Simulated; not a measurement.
Runs of the program on InSnTe2. It takes space group R-3m (No. 166, trigonal). The conventional cell has a = 4.465 Å, b = 4.465 Å, c = 21.685 Å, α = 90.00°, β = 90.00°, γ = 120.00°. Te (site symmetry 3m) has 3 In at 3.14 Å and 3 Sn at 3.16 Å as nearest neighbours. Sn (site symmetry -3m) is surrounded by 6 Te at 3.16 Å. Around In (site symmetry -3m) lie 6 Te at 3.14 Å. The cell comes from a database or a generator and needn't be the stable form of this composition.

```csv
task,level,cell,k mesh,cutoff (eV),points for each segment of the path,mesh quality,gap on the mesh (eV),pressure (GPa),V0 of scaled cells (Å³/atom),relaxed volume (Å³/atom),B0 (GPa),largest force (eV/Å)
relaxation of cell and atoms,PBEsol+D3(BJ),relaxed,7 × 7 × 7,420,-,not flagged,none,0.0,-,28.78,-,-
band structure,PBEsol,as given,7 × 7 × 7,420,14,not flagged,none,(a),-,-,-,0.02
equation of state,r2SCAN,as given,7 × 7 × 7,500,-,not flagged,-,-,31.21,-,45,-
relaxation of cell and atoms,PBEsol,relaxed,7 × 7 × 7,420,-,not flagged,none,0.0,-,30.09,-,-
equation of state,PBEsol,as given,7 × 7 × 7,420,-,not flagged,-,-,30.11,-,48,-
relaxation of cell and atoms,HSE06,relaxed,4 × 4 × 4,420,-,coarse,none,-,-,30.83,-,-
band structure,LDA,as given,7 × 7 × 7,420,14,not flagged,none,(c),-,-,-,0.02
band structure,HSE06,as given,6 × 6 × 6,420,4,not flagged,none,-,-,-,-,(b)
```

Alike in all rows: potentials or basis built-in PAW; no spin polarisation; smearing fermi-dirac 0.05 eV.

**Question.** Estimate the missing entries.

**Answer.** (a) -1.6; (b) 0.05; (c) -2.8.

Caveats: some runs use coarse meshes; the PAW data sets come from PBE, with cores solved anew for the run's functional, which leaves a small shift of forces and pressure; the plane-wave basis is chosen anew once the cell has moved, so the energies of steps on either side of that aren't comparable (some runs); the cell was scaled at fixed shape and fractional positions, which overstates the stiffness of a crystal with free parameters, most of all of layers and chains (some runs); pairwise dispersion overbinds metals, which lowers pressure and volume (some runs).

A k mesh can miss the band edges, and the runs leave out spin-orbit coupling on In, Sn, Te.

A gap of «none» marks a metal or a gap under the smearing width.

Not every run made on this cell is shown here.

Timing: 8 timed runs behind this (inputs of 4 atoms) took 25 s to 4.6 min of wall time each (median 68 s), on 1 to 2 threads of various AMD EPYC, Arm Neoverse and Intel Xeon processors, plus one NVIDIA H100 GPU for 2 of the runs. For example: PBEsol band structure, 25 s on 2 threads; LDA band structure, 27 s on 2 threads; PBEsol+D3(BJ) cell relaxation, 50 s on 2 threads; PBEsol equation of state, 86 s on one thread; r2SCAN equation of state, 1.7 min on 2 threads; HSE06 band structure, 4.6 min on one NVIDIA H100 GPU, with 2 threads. Each time covers all that its run computed. The hosts were shared, so the times are rough. The program was a development build.
